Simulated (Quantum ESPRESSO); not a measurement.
# TiNCl under changes of volume

One of the cells (16.681 Å³/atom); the others are scaled copies at fixed shape and fractional positions:

```xyz
6
Lattice="3.2580 0.0000 0.0000 0.0000 3.9370 0.0000 0.0000 0.0000 7.8030" Properties=species:S:1:pos:R:3 pbc="T T T"
Ti    1.6290    0.0000    7.0227
Ti    0.0000    1.9685    0.7803
Cl    0.0000    0.0000    5.2280
Cl    1.6290    1.9685    2.5750
N     0.0000    0.0000    0.3901
N     1.6290    1.9685    7.4128
```

```yaml
Program: Quantum ESPRESSO 7.5
Functional: PBEsol
Potentials_or_basis: GBRV 1.5 PBEsol
Cutoff: 612 eV
Density_cutoff: 4898 eV
k_mesh: 8 × 7 × 4
Occupations: fermi-dirac, width 0.05 eV
Spin: no spin polarisation
```

| volume (Å³/atom) | energy over the lowest point (meV/atom) | pressure (GPa) | gap on the mesh (eV) |
| --- | --- | --- | --- |
| 15.680 | 16.37 | 7.0 | 0.52 |
| 16.014 | 5.02 | 3.8 | 0.53 |
| 16.348 | 0.00 | 1.0 | 0.55 |
| 16.681 | ? | ? | ? |
| 17.015 | 6.47 | -4.0 | 0.57 |
| 17.348 | 16.89 | -6.1 | 0.58 |
| 17.682 | 31.47 | -8.0 | 0.58 |

Q: What does the run at 16.681 Å³/atom give?

A: Energy over the lowest point 0.67 meV/atom; pressure -1.6 GPa; gap on the mesh 0.56 eV.

Worked out: A Birch-Murnaghan fit of order 3 (a polynomial in V^(-2/3)) to the other rows has its minimum at 16.47 Å³/atom with B0 = V·E''(V) = 130 GPa and B' = 4.2 at fixed shape and positions, which overstates the stiffness. It gives 0.67 meV/atom at 16.681 Å³/atom, against the run's 0.67, and -dE/dV = -1.6 GPa, against -1.6. A straight line through the other rows of the gap, of slope 0.537 eV per unit of ln V (its deformation potential), gives 0.56 eV, against the run's 0.56.

Energies are extrapolated to zero smearing.

Caveats: an odd mesh through Γ misses points on the zone boundary, where band edges often lie.

Cost: 7 timed runs behind this (PBEsol single point; inputs of 6 atoms) took 79 to 99 s of wall time each (median 88 s), on 2 MPI ranks of Intel Xeon Platinum 8259CL (Skylake/Cascade Lake). Launch command: `OMP_NUM_THREADS=1 mpirun -n 2 pw.x -nk 2 -in pw.in > pw.out`. The hosts were shared with other jobs, which can slow a run.
